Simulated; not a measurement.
**F₂H₅NSi₂: single points with varied inputs**

Aim: run F₂H₅NSi₂ under a spread of inputs, and see what each costs and gives.

Method: the settings change from run to run; program: unnamed code, Gaussian basis.

## (1) The relaxed structure

An earlier PBE0-D4 in a triple-zeta def2 set relaxation fixed the geometry.

10 atoms, charge 0, spin multiplicity 1.

Atoms are counted from 1 here; the program's logs count them from 0.

Bond lengths: N1–Si2 1.690 Å, N1–H6 1.006 Å, N1–H7 1.008 Å, Si2–F3 1.593 Å, Si2–F4 1.598 Å, Si2–Si5 2.334 Å, Si5–H8 1.489 Å, Si5–H9 1.485 Å, Si5–H10 1.486 Å. Angles: Si2–N1–H6 122.0°, Si2–N1–H7 121.7°, H6–N1–H7 112.3°, N1–Si2–F3 106.0°, N1–Si2–F4 113.8°, N1–Si2–Si5 112.2°, F3–Si2–F4 104.5°, F3–Si2–Si5 112.3°, F4–Si2–Si5 107.9°, Si2–Si5–H8 108.6°, Si2–Si5–H9 110.9°, Si2–Si5–H10 109.9°, H8–Si5–H9 109.0°, H8–Si5–H10 108.8°, H9–Si5–H10 109.6°.

## (2) r2SCAN50/6-31G

Contents of in.yaml:

```yaml
crystal:
  periodic: [false, false, false]
  atoms:
    - {symbol: N, position_ang: [-0.928750, 0.844003, -1.266831]}
    - {symbol: Si, position_ang: [-0.182697, -0.525336, -0.614889]}
    - {symbol: F, position_ang: [0.834091, -1.042829, -1.726667]}
    - {symbol: F, position_ang: [-1.177992, -1.752724, -0.379849]}
    - {symbol: Si, position_ang: [0.879972, -0.067772, 1.411877]}
    - {symbol: H, position_ang: [-1.537482, 1.429868, -0.720756]}
    - {symbol: H, position_ang: [-1.097836, 0.934533, -2.255919]}
    - {symbol: H, position_ang: [-0.080965, 0.637977, 2.303225]}
    - {symbol: H, position_ang: [1.321602, -1.322546, 2.072648]}
    - {symbol: H, position_ang: [2.053258, 0.813626, 1.180262]}
basis:
  gaussian: {orbitals: 6-31G}
hamiltonian: {xc: {name: r2SCAN50}}
output: {forces: true}
```

On the command line:

```console
$ dft run in.yaml --threads 4 --pin off --events-out ev --progress --plain --max-ram 10444MiB
```

The program printed (excerpt; [...] marks lines left out):

```text
Functional definition: r2SCAN50
  name "r2SCAN50"
  cite "Bursch, Neugebauer, Ehlert & Grimme, J. Chem. Phys. 156, 134105 (2022) doi:10.1063/5.0086040"
  cite "Furness, Kaplan, Ning, Perdew & Sun, J. Phys. Chem. Lett. 11, 8208 (2020) doi:10.1021/acs.jpclett.0c02405"
  cite "Furness, Kaplan, Ning, Perdew & Sun, J. Phys. Chem. Lett. 11, 9248 (2020) doi:10.1021/acs.jpclett.0c03077"
  parent r2scan
[...]
722 factors; integrals over basis functions are off by at most 2.4e-4 eV
[...]
mean field -22752.59402980 eV, -836.1424083329 hartree, gradient 5.5e-5 eV, S^2 0.000000; 0 other end points of the search recorded, 0 dependent functions left out
[...]
reference -22752.59403663 eV, -836.1424085840 hartree; 29, 29 occupied and 34, 34 virtual orbitals, 722 factors
Total energy: -22752.59403663 eV, -836.1424085840 hartree
Atom 0 at    -0.928750     0.844003    -1.266831 Å, force    -1.185023     0.709513    -0.602830 eV/Å
Atom 1 at    -0.182697    -0.525336    -0.614889 Å, force     0.699797     2.579961     2.396608 eV/Å
Atom 2 at     0.834091    -1.042829    -1.726667 Å, force     1.842984    -1.004773    -2.151346 eV/Å
Atom 3 at    -1.177992    -1.752724    -0.379849 Å, force    -1.840695    -2.274615     0.327078 eV/Å
Atom 4 at     0.879972    -0.067772     1.411877 Å, force    -0.046821    -0.055622    -0.041044 eV/Å
Atom 5 at    -1.537482     1.429868    -0.720756 Å, force     0.369844    -0.025705    -0.158071 eV/Å
Atom 6 at    -1.097836     0.934533    -2.255919 Å, force     0.193257     0.065289     0.278594 eV/Å
Atom 7 at    -0.080965     0.637977     2.303225 Å, force    -0.036655     0.017794     0.002657 eV/Å
Atom 8 at     1.321602    -1.322546     2.072648 Å, force     0.000160    -0.032604    -0.002404 eV/Å
Atom 9 at     2.053258     0.813626     1.180262 Å, force     0.003152     0.020763    -0.049242 eV/Å
Dipole moment:    -0.206301     0.606155     0.178660 e Å
```

It took 1.7 s on 4 threads of Arm Neoverse V1, shared host.

Largest force 3.590 eV/Å, dipole 3.19 D.

## (3) wB97M-V/def2-SVP

Changes to in.yaml since step 2:

```diff
@@ -14,4 +14,4 @@
 basis:
-  gaussian: {orbitals: 6-31G}
-hamiltonian: {xc: {name: r2SCAN50}}
+  gaussian: {orbitals: def2-SVP}
+hamiltonian: {xc: {name: wB97M-V}}
 output: {forces: true}
```

The command is unchanged.

The program printed (excerpt; [...] marks lines left out):

```text
Functional definition: wB97M-V
  name "wB97M-V"
  cite "Mardirossian & Head-Gordon, J. Chem. Phys. 144, 214110 (2016) doi:10.1063/1.4952647"
  cite "Becke, J. Chem. Phys. 107, 8554 (1997) doi:10.1063/1.475007"
  cite "Vydrov & Van Voorhis, J. Chem. Phys. 133, 244103 (2010) doi:10.1063/1.3521275"
  # Of w^i u^j: cxij and so on, Table III.
[...]
  gx(w, u) = 1 - cx + cx01*u + cx10*w
  gss(w, u) = css00 + css04*u^4 + css10*w + css20*w^2 + css43*w^4*u^3
  gos(w, u) = cos00 + cos10*w + (cos20 + cos21*u)*w^2 + (cos60 + cos61*u)*w^6
[...]
      + integral(e_c_pw_mod_opposite_spin*gos(b97_w_opposite, b97_u_opposite)) + vv10(b, c)
986 factors; integrals over basis functions are off by at most 1.2e-3 eV
318 factors; integrals over basis functions are off by at most 6.4e-6 eV
[...]
Atom 0 at    -0.928750     0.844003    -1.266831 Å, force     0.085484     0.101003     0.053885 eV/Å
Atom 1 at    -0.182697    -0.525336    -0.614889 Å, force     0.183343     0.805784     0.734677 eV/Å
Atom 2 at     0.834091    -1.042829    -1.726667 Å, force     0.718795    -0.346090    -0.728382 eV/Å
Atom 3 at    -1.177992    -1.752724    -0.379849 Å, force    -0.653092    -0.802888     0.191747 eV/Å
Atom 4 at     0.879972    -0.067772     1.411877 Å, force    -0.074294    -0.034698    -0.111476 eV/Å
Atom 5 at    -1.537482     1.429868    -0.720756 Å, force    -0.213349     0.237692     0.178217 eV/Å
Atom 6 at    -1.097836     0.934533    -2.255919 Å, force    -0.062610     0.025878    -0.343707 eV/Å
Atom 7 at    -0.080965     0.637977     2.303225 Å, force    -0.007383     0.009321     0.016912 eV/Å
Atom 8 at     1.321602    -1.322546     2.072648 Å, force     0.009674    -0.009110     0.010811 eV/Å
Atom 9 at     2.053258     0.813626     1.180262 Å, force     0.013432     0.013107    -0.002685 eV/Å
Dipole moment:    -0.218627     0.451730     0.012900 e Å
```

It took 5.5 s on 4 threads of Arm Neoverse V1, shared host; peak memory 0.31 GiB.

Largest force 1.106 eV/Å, dipole 2.41 D.

## (4) BLYP/def2-SVP

This run has charge +1, multiplicity 2, finite nuclei, the search for lower states set to light.

Changes to in.yaml since step 3:

```diff
@@ -14,4 +14,7 @@
 basis:
-  gaussian: {orbitals: def2-SVP}
-hamiltonian: {xc: {name: wB97M-V}}
+  gaussian: {orbitals: def2-SVP, nuclear_model: gaussian}
+total_charge: 1
+magnetization: {spin_polarized: true, initial_magnetization: 1}
+hamiltonian: {xc: {name: BLYP}}
+scf: {lower_state_search: light}
 output: {forces: true}
```

The command is unchanged.

The program printed (excerpt; [...] marks lines left out):

```text
Functional definition: BLYP
  name "BLYP"
  cite "Becke, Phys. Rev. A 38, 3098 (1988) doi:10.1103/PhysRevA.38.3098"
  cite "Lee, Yang & Parr, Phys. Rev. B 37, 785 (1988) doi:10.1103/PhysRevB.37.785"
[...]
1150 factors; their error is unknown
[...]
mean field -22742.75117153 eV, -835.7806899635 hartree, gradient 5.7e-5 eV, S^2 0.752518; 3 other end points of the search recorded, 0 dependent functions left out
[...]
reference -22742.75148874 eV, -835.7807016207 hartree; 29, 28 occupied and 74, 75 virtual orbitals, 1150 factors
Total energy: -22742.75148874 eV, -835.7807016207 hartree
Atom 0 at    -0.928750     0.844003    -1.266831 Å, force    -0.867221     0.167000     0.229422 eV/Å
Atom 1 at    -0.182697    -0.525336    -0.614889 Å, force     0.493862    -1.579497    -0.498121 eV/Å
Atom 2 at     0.834091    -1.042829    -1.726667 Å, force     0.805112    -0.039125    -0.452475 eV/Å
Atom 3 at    -1.177992    -1.752724    -0.379849 Å, force    -0.758349    -0.356162     0.558679 eV/Å
Atom 4 at     0.879972    -0.067772     1.411877 Å, force     1.130118     0.738308     1.708820 eV/Å
Atom 5 at    -1.537482     1.429868    -0.720756 Å, force    -0.603704     0.892065     0.583705 eV/Å
Atom 6 at    -1.097836     0.934533    -2.255919 Å, force     0.332958     0.500459    -1.265406 eV/Å
Atom 7 at    -0.080965     0.637977     2.303225 Å, force    -0.485148     0.101939    -0.190029 eV/Å
Atom 8 at     1.321602    -1.322546     2.072648 Å, force    -0.108083    -0.524708    -0.320102 eV/Å
Atom 9 at     2.053258     0.813626     1.180262 Å, force     0.060455     0.099722    -0.354493 eV/Å
Dipole moment:    -0.316144     0.906752     0.142606 e Å
```

It took 4.2 s on 4 threads of Arm Neoverse V1, shared host.

Largest force 2.178 eV/Å, ⟨S²⟩ 0.753.

## (5) wB97X-V/pcseg-2

Options: charge +1, multiplicity 2, coordinates scaled by 1.05, a grid of angular degree 23.

Contents of in.yaml:

```yaml
crystal:
  periodic: [false, false, false]
  atoms:
    - {symbol: N, position_ang: [-0.975188, 0.886203, -1.330172]}
    - {symbol: Si, position_ang: [-0.191832, -0.551602, -0.645634]}
    - {symbol: F, position_ang: [0.875796, -1.094970, -1.813001]}
    - {symbol: F, position_ang: [-1.236891, -1.840360, -0.398842]}
    - {symbol: Si, position_ang: [0.923970, -0.071161, 1.482471]}
    - {symbol: H, position_ang: [-1.614357, 1.501362, -0.756794]}
    - {symbol: H, position_ang: [-1.152728, 0.981260, -2.368715]}
    - {symbol: H, position_ang: [-0.085014, 0.669876, 2.418386]}
    - {symbol: H, position_ang: [1.387682, -1.388673, 2.176280]}
    - {symbol: H, position_ang: [2.155920, 0.854307, 1.239275]}
basis:
  gaussian: {orbitals: pcseg-2, final_grid: {core_spheres: 8, valence_spheres: 7, degree: 23}}
total_charge: 1
magnetization: {spin_polarized: true, initial_magnetization: 1}
hamiltonian: {xc: {name: wB97X-V}}
```

The command is unchanged.

The program printed (excerpt; [...] marks lines left out):

```text
Functional definition: wB97X-V
  name "wB97X-V"
  cite "Mardirossian & Head-Gordon, Phys. Chem. Chem. Phys. 16, 9904 (2014) doi:10.1039/C3CP54374A"
  cite "Becke, J. Chem. Phys. 107, 8554 (1997) doi:10.1063/1.475007"
  cite "Vydrov & Van Voorhis, J. Chem. Phys. 133, 244103 (2010) doi:10.1063/1.3521275"
[...]
      + integral(e_c_pw_opposite_spin*poly(b97_u_opposite, cos0, cos1)) + vv10(b, c)
1238 factors; their error is unknown
279 factors; integrals over basis functions are off by at most 1.3e-5 eV
[...]
mean field -22752.98972038 eV, -836.1569496935 hartree, gradient 1.0e-5 eV, S^2 0.758739; 2 other end points of the search recorded, 0 dependent functions left out
reference -22752.98971749 eV, -836.1569495874 hartree; 29, 28 occupied and 199, 200 virtual orbitals, 1238 factors
Total energy: -22752.98971749 eV, -836.1569495874 hartree
```

Run time: 18 s. Hardware: 4 threads of Arm Neoverse V1, shared host; peak memory 1.2 GiB.

⟨S²⟩ 0.759.

(Part 1 of 2 ends here.)
